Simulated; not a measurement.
# TiRe: a two-dimensional strain map

The task, for TiRe: map the energy over biaxial and axial strain.

Program: an electronic-structure code. Level of theory: DFT r2SCAN, scalar-relativistic, plane waves, PAW. These are calculated values, not measurements.

### Step 1. Starting point

The structure is cubic, space group Pm-3m (No. 221). Conventional cell: a = 3.118 Å, b = 3.118 Å, c = 3.118 Å, α = 90.00°, β = 90.00°, γ = 90.00°. Ti (site symmetry m-3m) is surrounded by 8 Re at 2.70 Å. Around Re (site symmetry m-3m) lie 8 Ti at 2.70 Å.

Coordinates:

```xyz
2
Lattice="3.1180 0.0000 0.0000 0.0000 3.1180 0.0000 0.0000 0.0000 3.1180" Properties=species:S:1:pos:R:3 pbc="T T T"
Ti    1.5590    1.5590    1.5590
Re    0.0000    0.0000    0.0000
```

No relaxation comes first: the listed cell is the starting point.

### Step 2. The reference cell

Reference values: F = -13386.0587 eV; pressure -3.24 GPa; largest force 0.000 eV/Å; gap on the mesh none (metal). It was computed beforehand with the settings of the runs below.

### Step 3. Next: a two-dimensional strain map

The cell is strained by p along both x and y and by q along z, with fractional coordinates fixed.

### Step 4. At p = -0.080, q = -0.080

input.yaml

```yaml
crystal:
  lattice:
    - [2.86856, 0.0, 0.0]
    - [0.0, 2.86856, 0.0]
    - [0.0, 0.0, 2.86856]
  atoms:
    - { symbol: Ti, position: [0.5, 0.5, 0.5] }
    - { symbol: Re, position: [0.0, 0.0, 0.0] }
basis:
  ecutwfc: 500
kpoints:
  mp_grid: { grid: [16, 16, 16] }
hamiltonian:
  xc: r2scan
scf:
  occupations: { method: gaussian, width: 0.15 }
output:
  forces: true
  stress: true
  eigenvalues: true
```

Launch:

```sh
$ dft run input.yaml --threads 1 --pin off --max-ram 2560MiB --backend cpu --events-out ev --progress --plain --runs-dir out
```

Output (excerpt; [...] marks lines left out):

```text
Warning: RAYON_NUM_THREADS=1 ignored (pool sized by the plan → 1); use --threads N
[...]
Pseudopotentials: kind: paw
Pseudopotential: Ti, paw, valence charge 12, recommended cutoff 500 eV (meta_gga), Ti.paw
Pseudopotential: Re, paw, valence charge 15, recommended cutoff 500 eV (meta_gga), Re.paw
Functional definition: r2SCAN
[...]
Crystal: 2 atoms, lattice volume = 23.604 Å³
Basis set: ecut = 500 eV, 619 PW (Γ), exchange–correlation on 96×96×96 points (64 copies of the dense FFT grid, shifted against one another)
Bands: 18, of which v1, the nominal top of the filled ones, is band 14 counted from 1 (13 counted from 0)
Symmetry: 48 space group operations
[...]
SCF converged after 7 iterations
Free energy (F): -13384.596466 eV
[...]
E sigma→0 (E₀):  -13384.590735 eV
Entropy (-TS):   -0.011463 eV (-5.731 meV/atom)
Fermi energy:    25.098647 eV
[...]
--- Forces (eV/Å), atoms counted from 1 ---
  atom   1  Ti     0.00000000     0.00000000     0.00000000
  atom   2  Re    -0.00000000     0.00000000    -0.00000000
[...]
--- Stress (GPa, compression-positive) ---
       91.031176       0.000000       0.000000
        0.000000      91.031176       0.000000
        0.000000       0.000000      91.031176
  P = ⅓ Tr σ = 91.0312 GPa (910.312 kbar)
--- Band table (eV; the first three rows and the last of 165) ---
  k-point 0: bands = ["-55.8460", "-32.8342", "-17.1530", "-17.1530", "-17.1530", "-7.8787", "-7.8787", "-7.8787", "16.1239", "18.7052", "18.7052", "24.7375", "24.7375", "24.7375", "28.8877", "28.8877", "31.5992", "31.5992"]
[...]
```

Run time: 12 s. Hardware: 1 thread of Arm Neoverse V1, shared host; peak memory 0.42 GiB.

### Step 5. p = -0.080, q = 0.000

input.yaml, as its differences from that of step 4:

```diff
@@ -4,3 +4,3 @@
     - [0.0, 2.86856, 0.0]
-    - [0.0, 0.0, 2.86856]
+    - [0.0, 0.0, 3.118]
   atoms:
@@ -20 +20,5 @@
   eigenvalues: true
+  write_density: true
+  write_potential: true
+  elf: true
+  volumetric_format: npy
```

Launch:

```sh
$ dft run input.yaml --threads 1 --pin off --max-ram 2560MiB --backend cpu --events-out ev --progress --plain --runs-dir out
```

Output (excerpt; [...] marks lines left out):

```text
[...]
SCF converged after 7 iterations
Free energy (F): -13385.372014 eV
[...]
E sigma→0 (E₀):  -13385.365151 eV
Entropy (-TS):   -0.013727 eV (-6.863 meV/atom)
Fermi energy:    22.843481 eV
[...]
--- Forces (eV/Å), atoms counted from 1 ---
  atom   1  Ti     0.00000000    -0.00000000     0.00000000
  atom   2  Re     0.00000000     0.00000000     0.00000000
[...]
--- Stress (GPa, compression-positive) ---
       59.314782       0.000000       0.000000
        0.000000      59.314782       0.000000
        0.000000       0.000000      35.018197
  P = ⅓ Tr σ = 51.2159 GPa (512.159 kbar)
--- Band table (eV; the first three rows and the last of 405) ---
  k-point 0: bands = ["-58.0916", "-35.2555", "-19.4699", "-19.2992", "-19.2992", "-10.4037", "-10.2845", "-10.2845", "14.0989", "17.1230", "17.3303", "22.3268", "22.3268", "23.4093", "25.7152", "26.9883", "28.6009", "28.8824"]
[...]
```

It took 31 s on 1 thread of Arm Neoverse V1, shared host; peak memory 0.52 GiB.

Density in a lattice plane of the grid's cell (edges 2.87 and 3.12 Å, at 0.000 of the third edge), which holds Re.

Ten even steps from ' ' (0.24 e/Å³) to '@' (6.87 e/Å³):
```
@@@@@@%%**==::..              ..::==**%%@@@@
@@@@%%##++--..                  ..--++##%%@@
####**++--::..                  ..::--++**##
++====--::..                      ..::--====
::::......                          ......::
..                                          
                                            
                                            
                                            
                                            
                                            
                                            
                                            
..                                          
::::......                          ......::
++====--::..                      ..::--====
####**++--::..                  ..::--++**##
@@@@%%##++--..                  ..--++##%%@@
@@@@@@%%**==::..              ..::==**%%@@@@
@@@@@@@@**==::..              ..::==**@@@@@@
```
Columns run along the first of these edges and rows up along the second, over one cell in 22 and 20 even steps from the bottom left corner. Atoms in the plane (fractional): Re at (0.00, 0.00).

ELF in the same plane.

Ten even steps from ' ' (0.21) to '@' (0.72):
```
--++##@@@@##==..  ..------..  ..==##@@@@##++
##%%@@@@@@**--....::--==--::....--**@@@@@@%%
%%@@@@@@##++--....--==++==--....--++##@@@@@@
########++--::::::==++++++==::::::--++######
--------::::::::--==++++++==--::::::::------
      ....::::--======++======--::::....    
      ..::::--======------======--::::..    
....::----======----::::::----======----::..
======++++++++==--::..  ..::--==++++++++====
**********++++==::..      ..::==++++********
======++++++++==--::..  ..::--==++++++++====
....::----======----::::::----======----::..
      ..::::--======------======--::::..    
      ....::::--======++======--::::....    
--------::::::::--==++++++==--::::::::------
########++--::::::==++++++==::::::--++######
%%@@@@@@##++--....--==++==--....--++##@@@@@@
##%%@@@@@@**--....::--==--::....--**@@@@@@%%
--++##@@@@##==..  ..------..  ..==##@@@@##++
  --++%%@@##==..    ::--::    ..==##@@%%++--
```
Columns run along the first of these edges and rows up along the second, over one cell in 22 and 20 even steps from the bottom left corner. Atoms in the plane (fractional): Re at (0.00, 0.00).

Both are smooth fields of the valence electrons: close to the nuclei they are not physical.

Outside the cores ELF peaks at 0.54 on the Re–Re line, 1.6 Å from Re; 0.51 between the atoms, 1.5 Å from Re.

### Step 6. Point p = -0.080, q = 0.080

input.yaml, as its differences from that of step 5:

```diff
@@ -4,3 +4,3 @@
     - [0.0, 2.86856, 0.0]
-    - [0.0, 0.0, 3.118]
+    - [0.0, 0.0, 3.36744]
   atoms:
@@ -20,5 +20 @@
   eigenvalues: true
-  write_density: true
-  write_potential: true
-  elf: true
-  volumetric_format: npy
```

Launch:

```sh
$ dft run input.yaml --threads 1 --pin off --max-ram 2560MiB --backend cpu --events-out ev --progress --plain --runs-dir out
```

Output (excerpt; [...] marks lines left out):

```text
[...]
SCF converged after 8 iterations
Free energy (F): -13385.587788 eV
[...]
E sigma→0 (E₀):  -13385.579808 eV
Entropy (-TS):   -0.015961 eV (-7.981 meV/atom)
Fermi energy:    20.994050 eV
[...]
--- Forces (eV/Å), atoms counted from 1 ---
  atom   1  Ti     0.00000000     0.00000000     0.00000000
  atom   2  Re    -0.00000000     0.00000000     0.00000000
[...]
--- Stress (GPa, compression-positive) ---
       36.305096       0.000000       0.000000
        0.000000      36.305096       0.000000
        0.000000       0.000000       1.625064
  P = ⅓ Tr σ = 24.7451 GPa (247.451 kbar)
--- Band table (eV; the first three rows and the last of 405) ---
  k-point 0: bands = ["-60.0328", "-37.3723", "-21.4202", "-21.1637", "-21.1637", "-12.5496", "-12.3834", "-12.3834", "12.4173", "15.7702", "16.1239", "20.4385", "20.4385", "22.2064", "23.0406", "24.9864", "26.0929", "26.5257"]
[...]
```

Wall time 35 s (1 thread of Arm Neoverse V1, shared host); peak memory 0.55 GiB.

### Step 7. p = 0.000, q = -0.080

input.yaml, as its differences from that of step 6:

```diff
@@ -2,5 +2,5 @@
   lattice:
-    - [2.86856, 0.0, 0.0]
-    - [0.0, 2.86856, 0.0]
-    - [0.0, 0.0, 3.36744]
+    - [3.118, 0.0, 0.0]
+    - [0.0, 3.118, 0.0]
+    - [0.0, 0.0, 2.86856]
   atoms:
```

Launch:

```sh
$ dft run input.yaml --threads 1 --pin off --max-ram 2560MiB --backend cpu --events-out ev --progress --plain --runs-dir out
```

Output (excerpt; [...] marks lines left out):

```text
Warning: RAYON_NUM_THREADS=1 ignored (pool sized by the plan → 1); use --threads N
[...]
[... 4 set-up lines as earlier in the session ...]
[...]
Crystal: 2 atoms, lattice volume = 27.888 Å³
[...]
  atom   2  Re    -0.00000000     0.00000000     0.00000000
[...]
--- Stress (GPa, compression-positive) ---
       13.608805       0.000000       0.000000
        0.000000      13.608805       0.000000
        0.000000       0.000000      34.713052
  P = ⅓ Tr σ = 20.6436 GPa (206.436 kbar)
--- Band table (eV; the first three rows and the last of 405) ---
  k-point 0: bands = ["-60.2460", "-37.5338", "-21.5315", "-21.5315", "-21.3713", "-12.6607", "-12.6607", "-12.5416", "12.2980", "15.7163", "15.8870", "19.9409", "21.0479", "21.0479", "23.4218", "24.6871", "26.0749", "26.0749"]
[...]
```

It took 34 s on 1 thread of Arm Neoverse V1, shared host; peak memory 0.54 GiB.

### Step 8. p = 0.000, q = 0.080

input.yaml, as its differences from that of step 7:

```diff
@@ -4,3 +4,3 @@
     - [0.0, 3.118, 0.0]
-    - [0.0, 0.0, 2.86856]
+    - [0.0, 0.0, 3.36744]
   atoms:
```

Launch:

```sh
$ dft run input.yaml --threads 1 --pin off --max-ram 2560MiB --backend cpu --events-out ev --progress --plain --runs-dir out
```

Output (excerpt; [...] marks lines left out):

```text
[...]
SCF converged after 8 iterations
Free energy (F): -13385.832576 eV
[...]
E sigma→0 (E₀):  -13385.822543 eV
Entropy (-TS):   -0.020065 eV (-10.032 meV/atom)
Fermi energy:    17.097513 eV
[...]
--- Forces (eV/Å), atoms counted from 1 ---
  atom   1  Ti     0.00000000    -0.00000000    -0.00000000
  atom   2  Re    -0.00000000     0.00000000     0.00000000
[...]
--- Stress (GPa, compression-positive) ---
      -13.850662      -0.000000       0.000000
       -0.000000     -13.850662      -0.000000
        0.000000      -0.000000     -24.863536
  P = ⅓ Tr σ = -17.5216 GPa (-175.216 kbar)
--- Band table (eV; the first three rows and the last of 405) ---
  k-point 0: bands = ["-63.9514", "-41.5427", "-25.1841", "-25.1196", "-25.1196", "-16.6755", "-16.6234", "-16.6234", "9.3448", "13.2552", "13.3841", "16.9355", "16.9355", "17.6752", "19.6365", "20.4562", "21.4890", "21.6647"]
[...]
```

It took 36 s on 1 thread of Arm Neoverse V1, shared host; peak memory 0.58 GiB.

### Step 9. Point p = 0.080, q = -0.080

input.yaml, as its differences from that of step 8:

```diff
@@ -2,5 +2,5 @@
   lattice:
-    - [3.118, 0.0, 0.0]
-    - [0.0, 3.118, 0.0]
-    - [0.0, 0.0, 3.36744]
+    - [3.36744, 0.0, 0.0]
+    - [0.0, 3.36744, 0.0]
+    - [0.0, 0.0, 2.86856]
   atoms:
```

Launch:

```sh
$ dft run input.yaml --threads 1 --pin off --max-ram 2560MiB --backend cpu --events-out ev --progress --plain --runs-dir out
```

Output (excerpt; [...] marks lines left out):

```text
[...]
SCF converged after 8 iterations
Free energy (F): -13385.652353 eV
[...]
E sigma→0 (E₀):  -13385.642759 eV
Entropy (-TS):   -0.019188 eV (-9.594 meV/atom)
Fermi energy:    17.460592 eV
[...]
--- Forces (eV/Å), atoms counted from 1 ---
  atom   1  Ti     0.00000000    -0.00000000     0.00000000
  atom   2  Re     0.00000000     0.00000000     0.00000000
[...]
--- Stress (GPa, compression-positive) ---
      -21.921437       0.000000       0.000000
        0.000000     -21.921437       0.000000
        0.000000       0.000000       2.287807
  P = ⅓ Tr σ = -13.8517 GPa (-138.517 kbar)
--- Band table (eV; the first three rows and the last of 405) ---
  k-point 0: bands = ["-63.8494", "-41.4287", "-25.0915", "-25.0915", "-24.8610", "-16.5576", "-16.5576", "-16.4020", "9.4466", "13.2939", "13.4483", "16.2244", "18.0756", "18.0756", "19.0239", "20.9881", "21.6955", "21.6955"]
[...]
```

It took 38 s on 1 thread of Arm Neoverse V1, shared host; peak memory 0.57 GiB.

### Step 10. At p = 0.080, q = 0.000

input.yaml, as its differences from that of step 9:

```diff
@@ -4,3 +4,3 @@
     - [0.0, 3.36744, 0.0]
-    - [0.0, 0.0, 2.86856]
+    - [0.0, 0.0, 3.118]
   atoms:
```

Launch:

```sh
$ dft run input.yaml --threads 1 --pin off --max-ram 2560MiB --backend cpu --events-out ev --progress --plain --runs-dir out
```

Output (excerpt; [...] marks lines left out):

```text
[...]
SCF converged after 8 iterations
Free energy (F): -13385.456796 eV
[...]
E sigma→0 (E₀):  -13385.445564 eV
Entropy (-TS):   -0.022464 eV (-11.232 meV/atom)
Fermi energy:    15.597425 eV
[...]
--- Forces (eV/Å), atoms counted from 1 ---
  atom   1  Ti     0.00000000     0.00000000     0.00000000
  atom   2  Re     0.00000000    -0.00000000     0.00000000
[...]
--- Stress (GPa, compression-positive) ---
      -30.719489       0.000000       0.000000
        0.000000     -30.719489       0.000000
        0.000000       0.000000     -22.293985
  P = ⅓ Tr σ = -27.9110 GPa (-279.110 kbar)
--- Band table (eV; the first three rows and the last of 405) ---
  k-point 0: bands = ["-65.5931", "-43.3118", "-26.7830", "-26.7830", "-26.7213", "-18.4221", "-18.4221", "-18.3729", "8.1292", "12.1730", "12.2487", "15.1489", "15.9049", "15.9049", "17.8777", "18.6977", "19.5862", "19.5862"]
[...]
```

Wall time 35 s (1 thread of Arm Neoverse V1, shared host); peak memory 0.59 GiB.

### Step 11. At p = 0.080, q = 0.080

input.yaml, as its differences from that of step 10:

```diff
@@ -4,3 +4,3 @@
     - [0.0, 3.36744, 0.0]
-    - [0.0, 0.0, 3.118]
+    - [0.0, 0.0, 3.36744]
   atoms:
```

Launch:

```sh
$ dft run input.yaml --threads 1 --pin off --max-ram 2560MiB --backend cpu --events-out ev --progress --plain --runs-dir out
```

Output (excerpt; [...] marks lines left out):

```text
[...]
SCF converged after 8 iterations
Free energy (F): -13384.933476 eV
[...]
E sigma→0 (E₀):  -13384.920401 eV
Entropy (-TS):   -0.026149 eV (-13.074 meV/atom)
Fermi energy:    14.097826 eV
[...]
--- Forces (eV/Å), atoms counted from 1 ---
  atom   1  Ti     0.00000000    -0.00000000     0.00000000
  atom   2  Re    -0.00000000    -0.00000000     0.00000000
[...]
--- Stress (GPa, compression-positive) ---
      -35.310775       0.000000       0.000000
       -0.000000     -35.310775       0.000000
        0.000000       0.000000     -35.310775
  P = ⅓ Tr σ = -35.3108 GPa (-353.108 kbar)
--- Band table (eV; the first three rows and the last of 165) ---
  k-point 0: bands = ["-67.0738", "-44.9526", "-28.2365", "-28.2365", "-28.2365", "-20.0461", "-20.0461", "-20.0461", "7.0312", "11.1911", "11.1911", "14.1992", "14.1992", "14.1992", "16.7023", "16.7023", "17.8115", "17.8115"]
[...]
```

Run time: 20 s. Hardware: 1 thread of Arm Neoverse V1, shared host; peak memory 0.47 GiB.

### Step 12. At p = -0.080, q = -0.040

input.yaml, as its differences from that of step 11:

```diff
@@ -2,5 +2,5 @@
   lattice:
-    - [3.36744, 0.0, 0.0]
-    - [0.0, 3.36744, 0.0]
-    - [0.0, 0.0, 3.36744]
+    - [2.86856, 0.0, 0.0]
+    - [0.0, 2.86856, 0.0]
+    - [0.0, 0.0, 2.99328]
   atoms:
```

Launch:

```sh
$ dft run input.yaml --threads 1 --pin off --max-ram 2560MiB --backend cpu --events-out ev --progress --plain --runs-dir out
```

Output (excerpt; [...] marks lines left out):

```text
[...]
SCF converged after 7 iterations
Free energy (F): -13385.072969 eV
[...]
E sigma→0 (E₀):  -13385.066913 eV
Entropy (-TS):   -0.012112 eV (-6.056 meV/atom)
Fermi energy:    23.914340 eV
[...]
--- Forces (eV/Å), atoms counted from 1 ---
  atom   1  Ti    -0.00000000    -0.00000000     0.00000000
  atom   2  Re     0.00000000     0.00000000     0.00000000
[...]
--- Stress (GPa, compression-positive) ---
       73.841330       0.000000       0.000000
        0.000000      73.841330       0.000000
        0.000000       0.000000      59.338535
  P = ⅓ Tr σ = 69.0071 GPa (690.071 kbar)
--- Band table (eV; the first three rows and the last of 405) ---
  k-point 0: bands = ["-57.0112", "-34.0835", "-18.3670", "-18.2644", "-18.2644", "-9.1932", "-9.1214", "-9.1214", "15.0631", "17.8797", "17.9947", "23.4558", "23.4558", "24.0561", "27.2346", "27.9555", "30.0326", "30.1896"]
[...]
```

Wall time 24 s (1 thread of Arm Neoverse V1, shared host); peak memory 0.52 GiB.

### Step 13. Point p = -0.080, q = 0.040

input.yaml, as its differences from that of step 12:

```diff
@@ -4,3 +4,3 @@
     - [0.0, 2.86856, 0.0]
-    - [0.0, 0.0, 2.99328]
+    - [0.0, 0.0, 3.24272]
   atoms:
@@ -20 +20,5 @@
   eigenvalues: true
+  write_density: true
+  write_potential: true
+  elf: true
+  volumetric_format: npy
```

Launch:

```sh
$ dft run input.yaml --threads 1 --pin off --max-ram 2560MiB --backend cpu --events-out ev --progress --plain --runs-dir out
```

Output (excerpt; [...] marks lines left out):

```text
[...]
SCF converged after 7 iterations
Free energy (F): -13385.533247 eV
[...]
E sigma→0 (E₀):  -13385.526044 eV
Entropy (-TS):   -0.014407 eV (-7.204 meV/atom)
Fermi energy:    21.872628 eV
[...]
--- Forces (eV/Å), atoms counted from 1 ---
  atom   1  Ti     0.00000000    -0.00000000     0.00000000
  atom   2  Re    -0.00000000     0.00000000     0.00000000
[...]
--- Stress (GPa, compression-positive) ---
       46.988409       0.000000       0.000000
        0.000000      46.988409       0.000000
        0.000000       0.000000      16.133399
  P = ⅓ Tr σ = 36.7034 GPa (367.034 kbar)
--- Band table (eV; the first three rows and the last of 405) ---
  k-point 0: bands = ["-59.0966", "-36.3502", "-20.4849", "-20.2630", "-20.2630", "-11.5192", "-11.3699", "-11.3699", "13.2203", "16.4220", "16.7091", "21.3270", "21.3270", "22.7941", "24.3215", "25.9949", "27.2921", "27.6646"]
[...]
```

It took 36 s on 1 thread of Arm Neoverse V1, shared host; peak memory 0.53 GiB.

Density in a lattice plane of the grid's cell (edges 2.87 and 3.24 Å, at 0.000 of the third edge), which holds Re.

Values in e/Å³, 12 rows by 10 columns:
```
6.66 6.14 3.52 1.18 0.46 0.39 0.46 1.18 3.52 6.14
4.59 3.77 1.97 0.79 0.42 0.37 0.42 0.79 1.97 3.77
1.62 1.34 0.82 0.49 0.35 0.33 0.35 0.49 0.82 1.34
0.54 0.50 0.42 0.35 0.30 0.28 0.30 0.35 0.42 0.50
0.33 0.33 0.31 0.28 0.25 0.24 0.25 0.28 0.31 0.33
0.31 0.30 0.29 0.26 0.24 0.23 0.24 0.26 0.29 0.30
0.33 0.33 0.31 0.28 0.25 0.24 0.25 0.28 0.31 0.33
0.54 0.50 0.42 0.35 0.30 0.28 0.30 0.35 0.42 0.50
1.62 1.34 0.82 0.49 0.35 0.33 0.35 0.49 0.82 1.34
4.59 3.77 1.97 0.79 0.42 0.37 0.42 0.79 1.97 3.77
6.66 6.14 3.52 1.18 0.46 0.39 0.46 1.18 3.52 6.14
6.40 6.66 4.26 1.38 0.48 0.40 0.48 1.38 4.26 6.66
```
Columns run along the first of these edges and rows up along the second, over one cell in 10 and 12 even steps from the bottom left corner. Atoms in the plane (fractional): Re at (0.00, 0.00).

ELF in the same plane.

Ten even steps from ' ' (0.19) to '@' (0.73):
```
--++##@@@@##==..  ..------..  ..==##@@@@##++
##%%@@@@@@**==....::======::....==**@@@@@@%%
%%@@@@@@##++--::::--==++==--::::--++##@@@@@@
####****++--::::--==++++++==--::::--++****##
--------::::::--==++++++++++==--::::::------
        ..::--====++++++++++====--::..      
      ..::--======================--::..    
::::----========----::::::----========----::
++++++++++++++==--::......::--==++++++++++++
**********++++==::..      ..::==++++********
++++++++++++++==--::......::--==++++++++++++
::::----========----::::::----========----::
      ..::--======================--::..    
        ..::--====++++++++++====--::..      
--------::::::--==++++++++++==--::::::------
####****++--::::--==++++++==--::::--++****##
%%@@@@@@##++--::::--==++==--::::--++##@@@@@@
##%%@@@@@@**==....::======::....==**@@@@@@%%
--++##@@@@##==..  ..------..  ..==##@@@@##++
  --**%%@@##==..  ..::--::..  ..==##@@%%**--
```
Columns run along the first of these edges and rows up along the second, over one cell in 22 and 20 even steps from the bottom left corner. Atoms in the plane (fractional): Re at (0.00, 0.00).

Both are smooth fields of the valence electrons: close to the nuclei they are not physical.

The highest ELF values outside the cores: 0.54 on the Re–Re line, 1.6 Å from Re; 0.52 between the atoms, 1.5 Å from Re.

(Part 1 of 2 ends here.)
